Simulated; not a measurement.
# NbRh: response to strain

NbRh is deformed so: equal xx and yy strain of +2 %. What stress and forces result, by LAPW, PAW and all-electron datasets made for the crystal?

Program: an electronic-structure code. Level of theory: DFT PBEsol, scalar-relativistic. These are calculated values, not measurements.

### 1 The system as given

Symmetry: P4/mmm, No. 123, tetragonal system. The conventional cell has a = 2.842 Å, b = 2.842 Å, c = 3.809 Å, α = 90.00°, β = 90.00°, γ = 90.00°. Nb (site symmetry 4/mmm) is surrounded by 8 Rh at 2.77 Å and 4 Nb at 2.84 Å. Around Rh (site symmetry 4/mmm) lie 8 Nb at 2.77 Å and 4 Rh at 2.84 Å.

As a file:

```cif
data_structure
_symmetry_space_group_name_H-M 'P4/mmm'
_symmetry_Int_Tables_number 123
_cell_length_a 2.8420
_cell_length_b 2.8420
_cell_length_c 3.8090
_cell_angle_alpha 90.000
_cell_angle_beta 90.000
_cell_angle_gamma 90.000
_cell_volume 30.77
loop_
_atom_site_label
_atom_site_type_symbol
_atom_site_symmetry_multiplicity
_atom_site_Wyckoff_symbol
_atom_site_fract_x
_atom_site_fract_y
_atom_site_fract_z
_atom_site_occupancy
Nb1 Nb 1 a 0.00000 0.00000 0.00000 1
Rh1 Rh 1 d 0.50000 0.50000 0.50000 1
```

The file gives the conventional cell by its symmetry; the runs use the cell typed in the input.

Atoms are numbered in the order of the input: Nb1, Rh2.

### 2 After the deformation

Space group P4/mmm before, P4/mmm after.

### 3 All-electron LAPW

The input, input.yaml:

```yaml
crystal:
  lattice:
    - [2.89884, 0.0, 0.0]
    - [0.0, 2.89884, 0.0]
    - [0.0, 0.0, 3.809]
  atoms:
    - { symbol: Nb, position: [0.0, 0.0, 0.0] }
    - { symbol: Rh, position: [0.5, 0.5, 0.5] }
kpoints:
  mp_grid: { grid: [14, 14, 11] }
  band_path:
    path:
      - [0.0, 0.0, 0.0]
      - [0.0, 0.5, 0.0]
      - [0.5, 0.5, 0.0]
      - [0.0, 0.0, 0.0]
      - [0.0, 0.0, 0.5]
      - [0.0, 0.5, 0.5]
      - [0.5, 0.5, 0.5]
      - [0.0, 0.0, 0.5]
      - [0.0, 0.5, 0.0]
    npoints: 5
scf:
  occupations: { method: fermi_dirac, width: 0.05 }
hamiltonian:
  xc: pbesol
  pseudopotentials: { kind: all_electron, lapw: { basis_error: 0.001 } }
output:
  forces: true
  stress: true
  eigenvalues: true
```

Launch:

```
dft run input.yaml --threads 1 --pin off --max-ram 3072MiB --backend cpu --events-out ev --progress --plain --runs-dir out
```

Log (excerpt; [...] marks lines left out):

```text
LAPW: plane waves up to 7.962 Å⁻¹, error target 1.0e-3 eV per atom; small_component_spin mean_spin; Nb in spheres of 1.368 Å, 29 of its electrons in bands, Dirac shells []; Rh in spheres of 1.430 Å, 27 of its electrons in bands, Dirac shells []
[...]
Pseudopotentials: kind: all_electron
Pseudopotential: Nb, LAPW, valence charge 29, Koelling and Harmon's equation, gaussian nucleus
Pseudopotential: Rh, LAPW, valence charge 27, Koelling and Harmon's equation, gaussian nucleus
Functional definition: PBEsol
[...]
Crystal: 2 atoms, lattice volume = 32.008 Å³
Basis set: ecut = 241.50556110885168 eV, 269 PW (Γ), exchange–correlation at level 2
Bands: 34, of which v1, the nominal top of the filled ones, is band 28 counted from 1 (27 counted from 0)
Symmetry: 16 space group operations
Space group: P4/mmm (ITA 123), of the structure as read, at distance tolerance 3.2e-5 Å
k-points: 216 of 2156
[...]
SCF iter   1: F=—  HF=-234014.041171 eV  |F-HF|=—  |Δ(HF+E_count)|=         —  Δρ=4.70e-2  dr2=6.98e-1  ethr=1.25e-3  ⟨swp⟩=2.2  Hψ=45484  notcnv=0
[...]
the basis was enlarged: its passes take 1.1 MiB over the memory plan, 1 of 1 planned eigensolver slots
[...]
SCF iter  11: F=-234012.883939 eV  HF=-234012.883939 eV  |F-HF|=4.31e-8  |Δ(HF+E_count)|=   1.06e-7  Δρ=8.44e-6  dr2=3.06e-8  ethr=6.80e-10  ⟨swp⟩=2.0  Hψ=21676  notcnv=0
[...]
NSCF: frozen V_eff on 41 k-points
SCF converged after 11 iterations
Free energy (F): -234012.883939 eV
[...]
E sigma→0 (E₀):  -234012.876617 eV
Entropy (-TS):   -0.014645 eV (-7.323 meV/atom)
Fermi energy:    21.761624 eV
[...]
--- Forces (eV/Å), atoms counted from 1 ---
  atom   1  Nb    -0.00000000     0.00000000     0.00000000
  atom   2  Rh     0.00000000    -0.00000000     0.00000000
[...]
--- Stress (GPa, compression-positive) ---
      -10.653543       0.000000       0.000000
        0.000000     -10.653543       0.000000
        0.000000       0.000000      -6.275519
  P = ⅓ Tr σ = -9.1942 GPa (-91.942 kbar)
--- Band table (eV; the first three rows and the last of 216) ---
[...]
```

It took 38 s on 1 thread of Intel Xeon 6975P-C (Granite Rapids), shared host; peak memory 0.8 GiB.

This run gives: pressure -9.19 GPa; no gap.

### 4 PAW on the default files

The input, input.yaml:

```yaml
crystal:
  lattice:
    - [2.89884, 0.0, 0.0]
    - [0.0, 2.89884, 0.0]
    - [0.0, 0.0, 3.809]
  atoms:
    - { symbol: Nb, position: [0.0, 0.0, 0.0] }
    - { symbol: Rh, position: [0.5, 0.5, 0.5] }
kpoints:
  mp_grid: { grid: [14, 14, 11] }
scf:
  occupations: { method: fermi_dirac, width: 0.05 }
hamiltonian:
  xc: pbesol
  pseudopotentials: { kind: paw }
output:
  forces: true
  stress: true
  eigenvalues: true
  efg: { contact_densities: true }
```

Launch:

```
dft run input.yaml --threads 1 --pin off --max-ram 3072MiB --backend cpu --events-out ev --progress --plain --runs-dir out
```

Log (excerpt; [...] marks lines left out):

```text
Nb, Rh: output.efg is read without spin–orbit coupling, which moves field gradients at and beside such atoms by some per cent and up to a factor of two; PAW files take it under magnetization.noncollinear and magnetization.spin_orbit
[...]
Pseudopotentials: kind: paw
Pseudopotential: Nb, paw, valence charge 13, recommended cutoff 420 eV (normal)
Pseudopotential: Rh, paw, valence charge 17, recommended cutoff 420 eV (normal)
[... 1 set-up line as earlier in the session ...]
[...]
Crystal: 2 atoms, lattice volume = 32.008 Å³
Basis set: ecut = 420 eV, 625 PW (Γ), exchange–correlation on 40×40×54 points (8 copies of the dense FFT grid, shifted against one another)
Bands: 19, of which v1, the nominal top of the filled ones, is band 15 counted from 1 (14 counted from 0)
[... 2 set-up lines as earlier in the session ...]
k-points: 216 of 2156
[...]
  atom   1  Nb     0.00000000     0.00000000     0.00000000
  atom   2  Rh     0.00000000     0.00000000     0.00000000
[...]
--- Stress (GPa, compression-positive) ---
      -10.654669       0.000000       0.000000
        0.000000     -10.654669       0.000000
        0.000000       0.000000      -6.283505
  P = ⅓ Tr σ = -9.1976 GPa (-91.976 kbar)
--- PAW observables at the nuclei: V_zz in 10²¹ V/m², potentials from the cell's mean, atoms counted from 1 ---
  atom   1  Nb V_zz =    -0.628609   η = 0.0000   by run symmetry: allowed
            electrostatic potential = -6146.152451 V   contact ρ = 540050.593003 e/Å³
  atom   2  Rh V_zz =    +2.117671   η = 0.0000   by run symmetry: allowed
            electrostatic potential = -7027.129560 V   contact ρ = 788691.965470 e/Å³
--- Band table (eV; the first three rows and the last of 216) ---
  k-point 0: bands = ["-58.7672", "-35.2451", "-26.7354", "-26.5677", "-26.5677", "-11.3411", "-10.8818", "-10.8818", "12.5987", "14.3235", "14.7833", "17.3682", "17.3682", "18.8022", "18.8328", "20.8049", "23.5181", "23.5181", "23.6983"]
[...]
```

Run time: 4 s. Hardware: 1 thread of Intel Xeon 6975P-C (Granite Rapids), shared host; peak memory 0.49 GiB.

This run gives: pressure -9.20 GPa; no gap; Vzz Nb1 -0.63 (η = 0.00), Rh2 2.12 (η = 0.00) (10²¹ V/m²).

### 5 Datasets made for this crystal

Edit input.yaml of step 4 so:

```diff
@@ -14,3 +14,3 @@
   xc: pbesol
-  pseudopotentials: { kind: paw }
+  pseudopotentials: { kind: all_electron, datasets: crystal }
 output:
```

Launch:

```
dft run input.yaml --threads 1 --pin off --max-ram 3072MiB --backend cpu --events-out ev --progress --plain --runs-dir out
```

Log (excerpt; [...] marks lines left out):

```text
[...]
band count auto-derived: 17 (N_el = 22.0; filled up to band 11; 15 by the electrons, moments and atoms)
Nb, Rh: output.efg is read without spin–orbit coupling, which moves field gradients at and beside such atoms by some per cent and up to a factor of two; PAW files take it under magnetization.noncollinear and magnetization.spin_orbit
[...]
[... 1 set-up line as earlier in the session ...]
Pseudopotential: Nb, paw, valence charge 13, recommended cutoff 280 eV (normal), Koelling and Harmon's equation, gaussian nucleus
Pseudopotential: Rh, paw, valence charge 17, recommended cutoff 280 eV (normal), Koelling and Harmon's equation, gaussian nucleus
[... 1 set-up line as earlier in the session ...]
[...]
Crystal: 2 atoms, lattice volume = 32.008 Å³
Basis set: ecut = 280 eV, 351 PW (Γ), exchange–correlation on 32×32×48 points (8 copies of the dense FFT grid, shifted against one another)
[...]
  atom   2  Rh     0.00000000     0.00000000     0.00000000
[...]
--- Stress (GPa, compression-positive) ---
      -10.650697       0.000000       0.000000
        0.000000     -10.650697       0.000000
        0.000000       0.000000      -6.272780
  P = ⅓ Tr σ = -9.1914 GPa (-91.914 kbar)
  It holds what live shells' own plane waves past their cutoff add
--- PAW observables at the nuclei: V_zz in 10²¹ V/m², potentials from the cell's mean, atoms counted from 1 ---
  atom   1  Nb V_zz =    -0.589216   η = 0.0000   by run symmetry: allowed
            electrostatic potential = -6144.347011 V   contact ρ = 540105.590526 e/Å³
  atom   2  Rh V_zz =    +2.121252   η = 0.0000   by run symmetry: allowed
            electrostatic potential = -7025.289574 V   contact ρ = 788713.973110 e/Å³
--- Band table (eV; the first three rows and the last of 216) ---
  k-point 0: bands = ["-33.0907", "-9.1849", "-8.7257", "-8.7257", "14.7519", "16.4755", "16.9343", "19.5217", "19.5217", "20.9553", "20.9868", "22.9602", "25.6737", "25.6737", "25.8538"]
[...]
```

Run time: 31 s. Hardware: 1 thread of Intel Xeon 6975P-C (Granite Rapids), shared host; peak memory 1.1 GiB.

This run gives: pressure -9.19 GPa; no gap; Vzz Nb1 -0.59 (η = 0.00), Rh2 2.12 (η = 0.00) (10²¹ V/m²).

### 6 Side by side

Stress (GPa, compression positive):

| method | xx | yy | zz | yz | xz | xy |
| --- | --- | --- | --- | --- | --- | --- |
| LAPW | -10.65 | -10.65 | -6.28 | 0.00 | 0.00 | 0.00 |
| PAW | -10.65 | -10.65 | -6.28 | 0.00 | 0.00 | 0.00 |
| crystal datasets | -10.65 | -10.65 | -6.27 | 0.00 | 0.00 | 0.00 |

| method | pressure (GPa) | Vzz Nb1 (10²¹ V/m²) | Vzz Rh2 (10²¹ V/m²) | SCF cycles, all passes |
| --- | --- | --- | --- | --- |
| LAPW | -9.19 | – | – | 11 |
| PAW | -9.20 | -0.63 | 2.12 | 6 |
| crystal datasets | -9.19 | -0.59 | 2.12 | 11 |

### 7 Outcome

| quantity | value |
| --- | --- |
| pressure | LAPW -9.19, PAW -9.20, crystal datasets -9.19 GPa |
| largest shear or deviatoric stress (LAPW) | 2.92 GPa |

What this shows: The largest part of the stress beyond the pressure is 2.92 GPa in size, in the zz component; the atoms are carried along and not relaxed. No run of the undeformed cell stands beside it, so the pressure holds what the given cell had before the change. PAW: stress within 0.01 GPa of LAPW. Crystal datasets: stress within 0.01 GPa of LAPW.
